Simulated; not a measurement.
# ZnS (Wurtzite): field gradients as cell or settings change, part 2 of 4

More tests of how the quadrupolar parameters of ZnS (Wurtzite) respond to changes of cell, atoms or settings. The cell is a structure deposited in the COD. Its positions were relaxed in an earlier run. Planned: z stretched by -3 %, ions relaxed; z stretched by -2 %, ions relaxed; z stretched by -1 %, ions relaxed; z stretched by +1 %, ions relaxed.

DFT, PBE, plane-wave PAW, default files, scalar-relativistic, frozen cores. The steps go on from the part before.

**3. Z stretched by -2 %, ions relaxed**

Input file input.yaml:

```yaml
crystal:
  lattice:
    - [3.8227, 0.0, 0.0]
    - [-1.91135, 3.310555311, 0.0]
    - [0.0, 0.0, 6.135486]
  atoms:
    - { symbol: Zn, position: [0.3333333333, 0.6666666667, 0.0] }
    - { symbol: Zn, position: [0.6666666667, 0.3333333333, 0.5] }
    - { symbol: S, position: [0.3333333333, 0.6666666667, 0.3748] }
    - { symbol: S, position: [0.6666666667, 0.3333333333, 0.8748] }
kpoints:
  mp_grid: { grid: [13, 13, 7] }
scf:
  occupations: { method: fermi_dirac, width: 0.02 }
hamiltonian:
  xc: pbe
  pseudopotentials: { kind: paw, frozen_core: stored }
output:
  forces: true
  stress: true
  populations: true
  efg: { quadrupole_moments_barn: { Zn: 0.122, S: -0.0694 } }
  write_density: true
  write_potential: true
  elf: true
  volumetric_format: npy
relax:
  f_tol: 0.02
  max_steps: 60
```

On the command line:

```sh
$ dft run input.yaml --threads 1 --pin off --max-ram 3072MiB --backend cpu --events-out ev --progress --plain --runs-dir out
```

What it wrote:

```text
Warning: output.stress: scf.convergence.dr2_threshold = 1e-7 eV (the SCF's general default) is looser than the 4e-10 eV advised for a printed stress (1e-10 eV for each atom of the cell: 4). What an SCF threshold leaves in a stress goes as its square root, and in the free energy as the threshold itself, and one threshold admits the most on a small cell: of the crystals measured, under no hybrid functional and no lock of the moments, on runs that ended without the residual-converged pass, on stresses that held no estimate of that error, the worst erred by over 100 MPa in a component at 1e-7 eV an atom and by under 5 at 1e-10. Every solve of this run answers to scf.convergence.dr2_threshold, and the tensor of one is reported: a single SCF on the reported geometry and on this run's grids (its basis.xc_grid and basis.ecutrho_ratio typed), with scf.convergence.dr2_threshold at 4e-10 eV or tighter, prints it and tightens no other solve. Else set scf.convergence.dr2_threshold to 4e-10 eV or tighter. The threshold is an SCF's pass mark: one that does not reach it within its budget of iterations ends unconverged, or closes short of it on a stop that the run arms, and scf.convergence.dr2_threshold's page says what that costs each kind of run
Warning: RAYON_NUM_THREADS=1 ignored (pool sized by the plan → 1); use --threads N
Engine: dft, x86_64-unknown-linux-gnu
Pseudopotentials: kind: paw
Pseudopotential: Zn, paw, valence charge 12, recommended cutoff 420 eV (normal), Zn.paw
Pseudopotential: S, paw, valence charge 6, recommended cutoff 420 eV (normal), S.paw
Functional definition: PBE
  parameter kappa = 0.804
  parameter beta = 0.06672455060314922
  exchange = pbe_x(kappa = kappa, mu = beta*pi^2/3)
  correlation = pbe_c(beta = beta)
Crystal: 4 atoms, lattice volume = 77.646 Å³
Basis set: ecut = 420 eV, 1509 PW (Γ), exchange–correlation on 54×54×90 points (8 copies of the dense FFT grid, shifted against one another)
Bands: 22, of which v1, the nominal top of the filled ones, is band 18 counted from 1 (17 counted from 0)
Symmetry: 12 space group operations
Space group: P63mc (ITA 186), of the structure as read, at distance tolerance 4.3e-5 Å
k-points: 84 of 1183 (time reversal used)
Non-local potential: Zn, projectors of the file, l = 0: 2, l = 1: 2, l = 2: 3, l = 3: 1
Non-local potential: S, projectors of the file, l = 0: 2, l = 1: 2, l = 2: 2
PAW form: soft (Blöchl's): semilocal exchange-correlation on the pseudo side does not see the compensation charge
PAW one-centre angular grid: Zn, 590 points (default); XC on 64 Gauss nodes
PAW one-centre angular grid: S, 110 points (default); XC on 64 Gauss nodes
Initial density: superposition of atomic densities (neutral atoms: chi_scale 0, normalization atom), corrected by the library's trained network
Initial wavefunctions: pseudopotential atomic-orbital guess
Functional: x = pbe(κ = 0.804, μ = 0.2195149727645171), c = pbe(β = 0.06672455060314922)
SCF iter   1: F=—  HF=-8445.418420 eV  |F-HF|=—  |Δ(HF+E_count)|=         —  Δρ=5.00e-4  dr2=1.86e-4  ethr=1.77e-3  ⟨swp⟩=6.2  Hψ=9212  notcnv=0
preconditioner: auto → Resta (q_TF=auto, 2.400 Å⁻¹)  ε∞=6.6  [insulator: Δε(μ)=2.290 eV  Ē_g=10.710 eV  σ=0.020 eV  W_gap=1.00  n_scr=22 (ndim 8)  ℏωp=25.3 eV  f_vac=0.038  D(μ)=0.00/eV (n_scr^D=0)  ε∞_Penn≈6.6]
SCF iter   2: F=—  HF=-8445.418678 eV  |F-HF|=—  |Δ(HF+E_count)|=   2.58e-4  Δρ=4.35e-4  dr2=1.14e-4  ethr=5.17e-7  ⟨swp⟩=2.6  Hψ=4385  notcnv=0
SCF iter   3: F=—  HF=-8445.418759 eV  |F-HF|=—  |Δ(HF+E_count)|=   8.14e-5  Δρ=1.41e-4  dr2=1.27e-5  ethr=3.15e-7  ⟨swp⟩=2.0  Hψ=3200  notcnv=0
iter 4 did not close the SCF: its close was put off for the readings that it lacked (scf_convergence_deferred on its scf_iter line)
SCF iter   4: F=-8445.418763 eV  HF=-8445.418766 eV  |F-HF|=2.26e-6  |Δ(HF+E_count)|=   6.18e-6  Δρ=7.14e-5  dr2=4.36e-6  ethr=3.53e-8  ⟨swp⟩=2.0  Hψ=3360  notcnv=0
iter 5 did not close the SCF: its close was put off for the readings that it lacked (scf_convergence_deferred on its scf_iter line)
SCF iter   5: F=-8445.418765 eV  HF=-8445.418765 eV  |F-HF|=2.10e-7  |Δ(HF+E_count)|=   4.82e-7  Δρ=2.64e-5  dr2=4.91e-7  ethr=1.21e-8  ⟨swp⟩=2.3  Hψ=3030  notcnv=0
SCF iter   6: F=-8445.418765 eV  HF=-8445.418765 eV  |F-HF|=5.64e-9  |Δ(HF+E_count)|=   3.01e-7  Δρ=1.06e-5  dr2=7.08e-8  ethr=1.36e-9  ⟨swp⟩=6.0  Hψ=12797  notcnv=0
SCF 1 converged in 6 iterations: F = -8445.418765 eV  dr2 = 7.08e-8
relax step   1: F+E_penalty+E_count = -8445.41876537 eV  Δ(F+E_penalty+E_count) = +0.000e0 eV  max|allowed force component| = 1.480e-1 eV/Å  Δτ_max = 0.0000 Å  (6 SCF iters, dr2 threshold 1.00e-5 eV, accepted)
Initial density: handed on by an earlier stage of this run
Initial wavefunctions: those handed on with the density
iter 1 solved again at ethr=1.63e-7 eV; its pass at ethr=3.10e-3 eV (dr2=5.86e-5 eV) is discarded
SCF iter   1: F=—  HF=-8445.420674 eV  |F-HF|=—  |Δ(HF+E_count)|=         —  Δρ=3.75e-4  dr2=6.20e-5  ethr=1.63e-7  ⟨swp⟩=2.8  Hψ=7572  notcnv=0
preconditioner: auto → Resta (q_TF=auto, 2.400 Å⁻¹)  ε∞=6.6  [insulator: Δε(μ)=2.299 eV  Ē_g=10.709 eV  σ=0.020 eV  W_gap=1.00  n_scr=22 (ndim 8)  ℏωp=25.3 eV  f_vac=0.039  D(μ)=0.00/eV (n_scr^D=0)  ε∞_Penn≈6.6]
SCF iter   2: F=—  HF=-8445.420595 eV  |F-HF|=—  |Δ(HF+E_count)|=   7.97e-5  Δρ=1.89e-4  dr2=1.63e-5  ethr=1.63e-7  ⟨swp⟩=2.0  Hψ=3123  notcnv=0
SCF iter   3: F=-8445.420591 eV  HF=-8445.420592 eV  |F-HF|=4.55e-7  |Δ(HF+E_count)|=   2.71e-6  Δρ=3.53e-5  dr2=7.26e-7  ethr=3.80e-9  ⟨swp⟩=7.2  Hψ=14068  notcnv=0
SCF 2 converged in 3 iterations: F = -8445.420591 eV  dr2 = 7.26e-7
relax step   2: F+E_penalty+E_count = -8445.42059143 eV  Δ(F+E_penalty+E_count) = -1.826e-3 eV  max|allowed force component| = 9.814e-2 eV/Å  Δτ_max = 0.0037 Å  (3 SCF iters, dr2 threshold 1.37e-6 eV, accepted)
SCF iter   1: F=—  HF=-8445.422221 eV  |F-HF|=—  |Δ(HF+E_count)|=         —  Δρ=7.45e-4  dr2=2.44e-4  ethr=6.76e-6  ⟨swp⟩=3.1  Hψ=5381  notcnv=0
preconditioner: auto → Resta (q_TF=auto, 2.400 Å⁻¹)  ε∞=6.6  [insulator: Δε(μ)=2.287 eV  Ē_g=10.709 eV  σ=0.020 eV  W_gap=1.00  n_scr=22 (ndim 8)  ℏωp=25.3 eV  f_vac=0.039  D(μ)=0.00/eV (n_scr^D=0)  ε∞_Penn≈6.6]
SCF iter   2: F=—  HF=-8445.422103 eV  |F-HF|=—  |Δ(HF+E_count)|=   1.18e-4  Δρ=3.83e-4  dr2=6.80e-5  ethr=6.78e-7  ⟨swp⟩=2.0  Hψ=3708  notcnv=0
SCF iter   3: F=—  HF=-8445.422096 eV  |F-HF|=—  |Δ(HF+E_count)|=   7.04e-6  Δρ=9.78e-5  dr2=4.96e-6  ethr=1.89e-7  ⟨swp⟩=2.0  Hψ=3116  notcnv=0
SCF iter   4: F=—  HF=-8445.422095 eV  |F-HF|=—  |Δ(HF+E_count)|=   9.06e-7  Δρ=5.36e-5  dr2=1.66e-6  ethr=1.38e-8  ⟨swp⟩=2.0  Hψ=3192  notcnv=0
SCF iter   5: F=-8445.422095 eV  HF=-8445.422095 eV  |F-HF|=1.85e-7  |Δ(HF+E_count)|=   2.21e-7  Δρ=2.28e-5  dr2=3.30e-7  ethr=1.67e-9  ⟨swp⟩=8.0  Hψ=12600  notcnv=0
SCF 3 converged in 5 iterations: F = -8445.422095 eV  dr2 = 3.30e-7
relax step   3: F+E_penalty+E_count = -8445.42209469 eV  Δ(F+E_penalty+E_count) = -1.503e-3 eV  max|allowed force component| = 4.831e-3 eV/Å  Δτ_max = 0.0074 Å  (5 SCF iters, dr2 threshold 6.02e-7 eV, accepted)
iter 1 solved again at ethr=9.25e-10 eV; its pass at ethr=3.10e-3 eV (dr2=3.33e-7 eV) is discarded
SCF iter   1: F=—  HF=-8445.422159 eV  |F-HF|=—  |Δ(HF+E_count)|=         —  Δρ=2.30e-5  dr2=3.33e-7  ethr=9.25e-10  ⟨swp⟩=1.0  Hψ=5715  notcnv=0
preconditioner: auto → Resta (q_TF=auto, 2.400 Å⁻¹)  ε∞=6.6  [insulator: Δε(μ)=2.287 eV  Ē_g=10.708 eV  σ=0.020 eV  W_gap=1.00  n_scr=22 (ndim 8)  ℏωp=25.3 eV  f_vac=0.039  D(μ)=0.00/eV (n_scr^D=0)  ε∞_Penn≈6.6]
SCF iter   2: F=—  HF=-8445.422095 eV  |F-HF|=—  |Δ(HF+E_count)|=   6.40e-5  Δρ=1.25e-5  dr2=1.24e-7  ethr=9.25e-10  ⟨swp⟩=2.0  Hψ=3145  notcnv=0
SCF iter   3: F=-8445.422095 eV  HF=-8445.422095 eV  |F-HF|=3.21e-8  |Δ(HF+E_count)|=   1.12e-8  Δρ=7.63e-6  dr2=5.86e-8  ethr=2.78e-10  ⟨swp⟩=7.3  Hψ=11151  notcnv=0
SCF 4 converged in 3 iterations: F = -8445.422095 eV  dr2 = 5.86e-8
relax step   4: F+E_penalty+E_count = -8445.42209491 eV  Δ(F+E_penalty+E_count) = -2.132e-7 eV  max|allowed force component| = 4.887e-3 eV/Å  Δτ_max = 0.0000 Å  (3 SCF iters, accepted)
NSCF: frozen V_eff on 84 k-points
the band table was solved once a step of the walk had ended and its energy, with any forces and stress, was formed, with the checks that follow a solve (8446 applications of the Hamiltonian). They found nothing against the state; the energy, forces and stress were not computed again (output.eigenvalues in the input reference)
SCF converged after 3 iterations
Free energy (F): -8445.422095 eV
Harris-Foulkes:  -8445.422095 eV  (|F-HF|=3.21e-8)
Internal energy: -8445.422095 eV  (E = F + TS)
E sigma→0 (E₀):  -8445.422095 eV
Fermi energy:    7.153549 eV
--- Per-component energies (eV) ---
  E_band       = 15.895376
  E_kinetic    = 477.704760
  E_local      = -4068.020784  (includes V_loc(G=0)·N_el)
  E_nonlocal   = 1285.312969
  E_hartree    = 1702.428458
  E_xc         = -469.354224
  E_vxc        = -279.849186  (∫ρ·V_xc dr)
  E_paw        = -4856.764589  (= ΣΔE_a)
  E_vpaw       = -804.110745  (= ΣTr[D̂ρ^β])
  E_aug_tail   = -0.000736  (compensation charges beyond the density's cutoff)
  E_ewald      = -2516.727950
  E_smearing   = -0.000000  (= −TS)
  E_closure    = -0.000000  (closes the sum)
  Σ components = -8445.422095   (vs F -8445.422095, Δ=0.00e0)
--- Forces (eV/Å), atoms counted from 1 ---
  atom   1  Zn    -0.00000000    -0.00000000    -0.00485966
  atom   2  Zn    -0.00000000     0.00000000    -0.00485966
  atom   3  S     -0.00000000    -0.00000000     0.00491366
  atom   4  S      0.00000000     0.00000000     0.00491366
  max |Σ_I F_I| component: 1.08e-4 eV/Å
--- Stress (GPa, compression-positive) ---
        2.250422       0.000000       0.000000
        0.000000       2.250422      -0.000000
        0.000000       0.000000       4.456617
  P = ⅓ Tr σ = 2.9858 GPa (29.858 kbar)
--- PAW observables at the nuclei: V_zz in 10²¹ V/m², potentials from the cell's mean, atoms counted from 1 ---
  atom   1  Zn V_zz =    -0.124633   η = 0.0000   by run symmetry: allowed   C_q = -0.3677 MHz
            electrostatic potential = -3941.786886 V   contact ρ = none
  atom   2  Zn V_zz =    -0.124633   η = 0.0000   by run symmetry: allowed   C_q = -0.3677 MHz
            electrostatic potential = -3941.786886 V   contact ρ = none
  atom   3  S  V_zz =    -0.427880   η = 0.0000   by run symmetry: allowed   C_q = +0.7180 MHz
            electrostatic potential = -1633.264101 V   contact ρ = none
  atom   4  S  V_zz =    -0.427880   η = 0.0000   by run symmetry: allowed   C_q = +0.7180 MHz
            electrostatic potential = -1633.264101 V   contact ρ = none
--- Band table (eV; the first three rows and the last of 84) ---
  k-point 0: bands = ["-7.2667", "-6.2618", "-0.3762", "-0.3762", "-0.3746", "-0.2932", "-0.2932", "0.0832", "0.0832", "0.1698", "0.1698", "0.3504", "0.6388", "5.0282", "5.0282", "5.9820", "5.9820", "6.0010", "8.2882", "8.9357", "12.1916", "12.1916"]
  k-point 1: bands = ["-7.2245", "-6.3212", "-0.3792", "-0.3738", "-0.3738", "-0.2991", "-0.2991", "0.0540", "0.0889", "0.0889", "0.1670", "0.1670", "1.1100", "5.0716", "5.0716", "5.5599", "5.9303", "5.9303", "8.6749", "8.9946", "12.2174", "12.2174"]
  k-point 2: bands = ["-7.1027", "-6.4810", "-0.3871", "-0.3663", "-0.3663", "-0.3147", "-0.3147", "-0.1966", "0.1039", "0.1039", "0.1581", "0.1581", "1.8575", "4.6760", "5.1950", "5.1950", "5.7881", "5.7881", "9.1631", "9.2946", "12.3129", "12.3129"]
  k-point 83: bands = ["-6.0791", "-6.0545", "-0.2641", "-0.2629", "-0.2226", "-0.1582", "-0.0234", "-0.0179", "0.0945", "0.0964", "0.4223", "0.4594", "1.1968", "1.2747", "2.7715", "3.1597", "4.6019", "4.7267", "10.6272", "10.7362", "12.0559", "12.7710"]
--- Relaxed structure (4 steps of the walk, 4 accepted, 0 SCFs on fresh bases) ---
  F+E_penalty+E_count = -8445.42209491 eV   max|allowed force component| = 4.887e-3 eV/Å
  atoms:
    - { symbol: Zn, position: [0.33333333333333326, 0.6666666666666665, -0.0018042295600614632] }
    - { symbol: Zn, position: [0.6666666666666666, 0.33333333333333326, 0.4981957704399384] }
    - { symbol: S, position: [0.33333333333333326, 0.6666666666666665, 0.3766042295600615] }
    - { symbol: S, position: [0.6666666666666666, 0.33333333333333326, 0.8766042295600612] }
--- Löwdin populations: 4 sites ---
  site symbol       q [e]
     0     Zn     10.7142
     1     Zn     10.7142
     2      S      7.0886
     3      S      7.0886
  spilling = 0.010952 (of n_electrons = 36.000000)
```

Run time: 1.7 min. Hardware: 1 thread of Intel Xeon at 2.50GHz (Skylake/Cascade Lake), shared host; peak memory 0.46 GiB.

Step by step:

| step | energy change (eV) | largest force component (eV/Å) |
| --- | --- | --- |
| 1 | 0.0000 | 0.148 |
| 2 | -0.0018 | 0.098 |
| 3 | -0.0033 | 0.005 |
| 4 | -0.0033 | 0.005 |


State: gap on the mesh 2.29 eV, largest force 0.005 eV/Å, pressure 3.0 GPa.

What changed since step 2 (V_zz in 10²¹ V/m²):

| site | atoms | V_zz, step 2 | V_zz, step 3 | η, step 2 | η, step 3 |
| --- | --- | --- | --- | --- | --- |
| Zn | 1, 2 | -0.20 | -0.12 | 0.00 | 0.00 |
| S | 3, 4 | -0.76 | -0.43 | 0.00 | 0.00 |

The sizes of the gradients above 0.15 moved by 44 % at S (-0.76 to -0.43). With rigid cores the core electrons don't respond to the crystal's field.

Density in a lattice plane of the grid's cell (edges 3.82 and 6.14 Å, at 0.333 of the third edge), which holds Zn and S.

Ten even steps from ' ' (0.03 e/Å³) to '@' (33.66 e/Å³):
```
                            
                            
                            
                            
                            
                            
                            
                            
                ..----      
                --@@##..    
                ..==--..    
                            
                            
                            
                            
                            
                            
                            
                            
                            
```
Columns run along the first of these edges and rows up along the second, over one cell in 14 and 20 even steps from the bottom left corner. Atoms in the plane (fractional): Zn at (0.67, 0.50), S at (0.67, 0.88).

ELF in the same plane.

Ten even steps from ' ' (0.00) to '@' (0.88):
```
++::....--**@@@@%%++**%%@@%%
**::....--##@@@@==  ..**@@@@
**--....==##@@%%==  ..**@@%%
++::  ..--**%%@@%%####%%@@%%
--..    ..==##@@@@@@@@@@%%**
..        ::==**########**==
..        ..::::::::::::::..
............................
::------::::::..        ....
--++****==::::..        ..::
==######**==::..        ..::
**##%%%%##++::..........::--
**########++--..::::::..::==
++**####**++--..........::--
--++++++==--..          ..::
..::----::..                
..........        ....      
............::--======--::..
::........::++####%%%%##**==
--......::==##@@@@@@@@@@%%**
```
Columns run along the first of these edges and rows up along the second, over one cell in 14 and 20 even steps from the bottom left corner. Atoms in the plane (fractional): Zn at (0.67, 0.50), S at (0.67, 0.88).

Both are smooth fields of the valence electrons: close to the nuclei they are not physical.

Maxima of ELF outside the ion cores: 0.90 on the S–Zn line, 0.8 Å from S.

[end of part 2 of 4]
